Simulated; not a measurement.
# C₂H₄OSi: one molecule under many settings, part 2 of 2

Gaussian basis; the settings change from run to run. Earlier steps stand in the parts before.

### 7 CAM-B3LYP/cc-pVTZ-DK

This run has charge -1, multiplicity 2, a point charge of -1.00 e beside it, D3(BJ) with three-body dispersion.

File in.yaml:

```yaml
crystal:
  periodic: [false, false, false]
  atoms:
    - {symbol: C, position_ang: [0.080547, 0.633882, -2.197625]}
    - {symbol: C, position_ang: [0.194648, 0.709231, -1.006576]}
    - {symbol: O, position_ang: [0.324850, 0.811445, 0.274210]}
    - {symbol: Si, position_ang: [-0.051535, -0.454086, 1.315913]}
    - {symbol: H, position_ang: [-0.017231, 0.576755, -3.253821]}
    - {symbol: H, position_ang: [0.237913, 0.086890, 2.659318]}
    - {symbol: H, position_ang: [0.805329, -1.618483, 0.994299]}
    - {symbol: H, position_ang: [-1.482321, -0.802735, 1.158582]}
basis:
  gaussian: {orbitals: cc-pVTZ-DK, point_charges: [{charge: -1.00, position_ang: [4.681, 0.874, 0.463]}]}
total_charge: -1
magnetization: {spin_polarized: true, initial_magnetization: 1}
hamiltonian: {xc: {name: CAM-B3LYP}, dispersion: d3bjatm}
output: {forces: true}
```

The run is started by

```sh
$ dft run in.yaml --threads 2 --pin off --events-out ev --progress --plain --max-ram 4352MiB
```

Standard output (excerpt; [...] marks lines left out):

```text
Functional definition: CAM-B3LYP
  name "CAM-B3LYP"
  cite "Yanai, Tew & Handy, Chem. Phys. Lett. 393, 51 (2004) doi:10.1016/j.cplett.2004.06.011"
  cite "Iikura, Tsuneda, Yanai & Hirao, J. Chem. Phys. 115, 3540 (2001) doi:10.1063/1.1383587"
  cite "Becke, Phys. Rev. A 38, 3098 (1988) doi:10.1103/PhysRevA.38.3098"
  cite "Lee, Yang & Parr, Phys. Rev. B 37, 785 (1988) doi:10.1103/PhysRevB.37.785"
  cite "Vosko, Wilk & Nusair, Can. J. Phys. 58, 1200 (1980) doi:10.1139/p80-159"
[...]
  # Exact exchange under (alpha + beta erf(omega r))/r, Becke's under what is left of 1/r.
[...]
1022 factors; their error is unknown
252 factors; integrals over basis functions are off by at most 1.9e-5 eV
[...]
mean field -12076.75497900 eV, -443.8125595599 hartree, gradient 8.0e-5 eV, S^2 0.752110; 2 other end points of the search recorded, 0 dependent functions left out
[...]
reference -12076.75510553 eV, -443.8125642095 hartree; 20, 19 occupied and 160, 161 virtual orbitals, 1022 factors
Total energy: -12076.86719611 eV, -443.8166834624 hartree
Relativity: scalar
Atom 0 at     0.080547     0.633882    -2.197625 Å, force    -0.235806     0.095299    -0.540934 eV/Å
Atom 1 at     0.194648     0.709231    -1.006576 Å, force     0.251135     0.055621     0.942320 eV/Å
Atom 2 at     0.324850     0.811445     0.274210 Å, force     0.401827     1.754005    -2.143921 eV/Å
Atom 3 at    -0.051535    -0.454086     1.315913 Å, force    -0.792099    -2.760159     2.123387 eV/Å
Atom 4 at    -0.017231     0.576755    -3.253821 Å, force     0.065805    -0.014406     0.200508 eV/Å
Atom 5 at     0.237913     0.086890     2.659318 Å, force     0.045360     0.518496    -0.155705 eV/Å
Atom 6 at     0.805329    -1.618483     0.994299 Å, force     0.027592     0.174723    -0.313003 eV/Å
Atom 7 at    -1.482321    -0.802735     1.158582 Å, force    -0.187701     0.095386    -0.118754 eV/Å
Dipole moment:     0.372711     0.480297    -0.639160 e Å
```

It took 7 s on 2 threads of Arm Neoverse V2, shared host; peak memory 0.49 GiB.

Largest force 3.571 eV/Å, ⟨S²⟩ 0.752.

### 8 RPA/ANO-RCC-VTZP

This run has correlated electrons set to outside_noble_gas, high accuracy.

Edit in.yaml of step 7 so:

```diff
@@ -12,6 +12,5 @@
 basis:
-  gaussian: {orbitals: cc-pVTZ-DK, point_charges: [{charge: -1.00, position_ang: [4.681, 0.874, 0.463]}]}
-total_charge: -1
-magnetization: {spin_polarized: true, initial_magnetization: 1}
-hamiltonian: {xc: {name: CAM-B3LYP}, dispersion: d3bjatm}
-output: {forces: true}
+  gaussian: {orbitals: ANO-RCC-VTZP}
+hamiltonian: {xc: {name: HF}}
+correlation: {method: rpa, electrons: outside_noble_gas}
+accuracy: high
```

Same command.

Standard output:

```text
Functional definition: HF
  name "HF"
  cite "Fock, Z. Phys. 61, 126 (1930) doi:10.1007/BF01340294"
  parent pbe
  exchange = exact_x
  correlation = 0
3284 factors; integrals over basis functions are off by at most 3.4e-9 eV
mean field evaluation 1: about -12040.4795 eV, gradient 3.1e1 eV
mean field evaluation 2: about -12040.6108 eV, gradient 3.1e1 eV
mean field evaluation 4: about -12043.0517 eV, gradient 3.6e0 eV
mean field evaluation 8: about -12043.0960 eV, gradient 2.3e-4 eV
mean field -12043.09602432 eV, -442.5756157900 hartree, gradient 9.3e-9 eV, S^2 0.000000; 0 other end points of the search recorded, 0 dependent functions left out
8 core orbitals not correlated: weight in the atoms' cores, before any rotation towards them, 1.000 or more for the frozen orbitals, at most 0.000 for the correlated occupied ones
reference -12043.09602432 eV, -442.5756157900 hartree; 11, 11 occupied and 161, 161 virtual orbitals, 3284 factors
Total energy: -12064.39611757 eV, -443.3583797793 hartree
Relativity: scalar
```

Run time: 65 s. Hardware: 2 threads of Arm Neoverse V2, shared host; peak memory 1.1 GiB.

### 9 wB97X/def2-SVPD

Set apart from the defaults: a grid of angular degree 23.

Edit in.yaml of step 8 so:

```diff
@@ -12,5 +12,4 @@
 basis:
-  gaussian: {orbitals: ANO-RCC-VTZP}
-hamiltonian: {xc: {name: HF}}
-correlation: {method: rpa, electrons: outside_noble_gas}
-accuracy: high
+  gaussian: {orbitals: def2-SVPD, final_grid: {core_spheres: 8, valence_spheres: 7, degree: 23}}
+hamiltonian: {xc: {name: wB97X}}
+output: {forces: true}
```

Launched as before.

Standard output (excerpt; [...] marks lines left out):

```text
Functional definition: wB97X
  name "wB97X"
  cite "Chai & Head-Gordon, J. Chem. Phys. 128, 084106 (2008) doi:10.1063/1.2834918"
  cite "Becke, J. Chem. Phys. 107, 8554 (1997) doi:10.1063/1.475007"
[...]
  # The coefficients of nought are those of the uniform gas.
[...]
      + exact_x_lr(omega)
[...]
      + integral(e_c_pw_opposite_spin*poly(b97_u_opposite, 1, cos1, cos2, cos3, cos4))
1016 factors; their error is unknown
423 factors; integrals over basis functions are off by at most 1.5e-5 eV
[...]
mean field -12055.19187628 eV, -443.0201301507 hartree, gradient 1.4e-5 eV, S^2 0.000000; 0 other end points of the search recorded, 0 dependent functions left out
[...]
reference -12055.19184402 eV, -443.0201289653 hartree; 19, 19 occupied and 100, 100 virtual orbitals, 1016 factors
Total energy: -12055.19184402 eV, -443.0201289653 hartree
Atom 0 at     0.080547     0.633882    -2.197625 Å, force    -0.055354    -0.058982    -0.468118 eV/Å
Atom 1 at     0.194648     0.709231    -1.006576 Å, force     0.086561     0.151686     0.441379 eV/Å
Atom 2 at     0.324850     0.811445     0.274210 Å, force     0.163124     0.488026    -0.155051 eV/Å
Atom 3 at    -0.051535    -0.454086     1.315913 Å, force    -0.139128    -0.504814     0.568440 eV/Å
Atom 4 at    -0.017231     0.576755    -3.253821 Å, force    -0.037776    -0.023137    -0.404503 eV/Å
Atom 5 at     0.237913     0.086890     2.659318 Å, force     0.011488     0.014600     0.085208 eV/Å
Atom 6 at     0.805329    -1.618483     0.994299 Å, force     0.055128    -0.058479    -0.038708 eV/Å
Atom 7 at    -1.482321    -0.802735     1.158582 Å, force    -0.084043    -0.008900    -0.028647 eV/Å
Dipole moment:    -0.071107    -0.246980     0.235864 e Å
```

Run time: 1.7 s. Hardware: 2 threads of Arm Neoverse V2, shared host.

Largest force 0.773 eV/Å, dipole 1.68 D.

### 10 B3LYP/def2-mTZVP

Edit in.yaml of step 9 so:

```diff
@@ -12,4 +12,4 @@
 basis:
-  gaussian: {orbitals: def2-SVPD, final_grid: {core_spheres: 8, valence_spheres: 7, degree: 23}}
-hamiltonian: {xc: {name: wB97X}}
+  gaussian: {orbitals: def2-mTZVP}
+hamiltonian: {xc: {name: B3LYP}}
 output: {forces: true}
```

Same command.

Standard output (excerpt; [...] marks lines left out):

```text
Functional definition: B3LYP
  name "B3LYP"
  cite "Stephens, Devlin, Chabalowski & Frisch, J. Phys. Chem. 98, 11623 (1994) doi:10.1021/j100096a001"
  cite "Becke, Phys. Rev. A 38, 3098 (1988) doi:10.1103/PhysRevA.38.3098"
  cite "Lee, Yang & Parr, Phys. Rev. B 37, 785 (1988) doi:10.1103/PhysRevB.37.785"
  cite "Vosko, Wilk & Nusair, Can. J. Phys. 58, 1200 (1980) doi:10.1139/p80-159"
[...]
889 factors; integrals over basis functions are off by at most 8.1e-4 eV
[...]
mean field -12064.12913333 eV, -443.3485682895 hartree, gradient 6.8e-5 eV, S^2 0.000000; 0 other end points of the search recorded, 0 dependent functions left out
[...]
reference -12064.12939670 eV, -443.3485779680 hartree; 19, 19 occupied and 77, 77 virtual orbitals, 889 factors
Total energy: -12064.12939670 eV, -443.3485779680 hartree
Atom 0 at     0.080547     0.633882    -2.197625 Å, force    -0.011012    -0.004429    -0.128900 eV/Å
Atom 1 at     0.194648     0.709231    -1.006576 Å, force    -0.015809     0.049834    -0.460180 eV/Å
Atom 2 at     0.324850     0.811445     0.274210 Å, force     0.093006     0.214835     0.223011 eV/Å
Atom 3 at    -0.051535    -0.454086     1.315913 Å, force    -0.068183    -0.256465     0.322877 eV/Å
Atom 4 at    -0.017231     0.576755    -3.253821 Å, force     0.004358     0.001324     0.051743 eV/Å
Atom 5 at     0.237913     0.086890     2.659318 Å, force    -0.017640    -0.040521    -0.045831 eV/Å
Atom 6 at     0.805329    -1.618483     0.994299 Å, force    -0.041645     0.035297     0.022099 eV/Å
Atom 7 at    -1.482321    -0.802735     1.158582 Å, force     0.056924     0.000126     0.015181 eV/Å
Dipole moment:    -0.071331    -0.248617     0.240799 e Å
```

It took 1.6 s on 2 threads of Arm Neoverse V2, shared host.

Largest force 0.463 eV/Å, dipole 1.70 D.

### 11 The runs in one table

```
               level  charge  multiplicity               geometry  functions  energy (eV)    time
PBE-QIDH/aug-cc-pVTZ       0             1                 scaled        280   -12043.634    97 s
  revPBE0/def2-mTZVP       1             2                 scaled         96   -12042.351     6 s
 r2SCAN50/cc-pVTZ-DK       1             2                 scaled        180   -12036.739    36 s
    HSE06/def2-TZVPD       0             1                relaxed        193   -12055.385   2.1 s
        SVWN5/STO-3G       0             1  relaxed, point charge         28   -11848.599  0.65 s
CAM-B3LYP/cc-pVTZ-DK      -1             2  relaxed, point charge        180   -12076.867     7 s
    RPA/ANO-RCC-VTZP       0             1                relaxed        180   -12064.396    65 s
     wB97X/def2-SVPD       0             1                relaxed        119   -12055.192   1.7 s
    B3LYP/def2-mTZVP       0             1                relaxed         96   -12064.129   1.6 s
```

### 12 Results

This closing draws on all 2 parts.

| quantity | value |
| --- | --- |
| runs | 9 |
| quickest | SVWN5/STO-3G, 0.65 s |
| slowest | PBE-QIDH/aug-cc-pVTZ, 97 s |
| spread of total energies, same state and geometry | 9.2 eV |
| dipole, same state and geometry | 1.68 to 1.70 D |

In words: Run time spans a factor of 149, from SVWN5/STO-3G to PBE-QIDH/aug-cc-pVTZ. The jobs differ in tasks and options as well as level. Total energies at one charge and spin differ by 9 eV between levels, so only differences within one level mean anything. Some of these runs are scalar-relativistic and others not, which shifts the totals of all-electron atoms past neon by eV; core potentials, where a basis has them, take the core out of the total altogether. At the PBE0-D4/def2-TZVP geometry and in the same state, runs without warnings or point charges leave forces up to 0.77 eV/Å (wB97X/def2-SVPD), against 8.2 eV/Å where the atoms were moved.
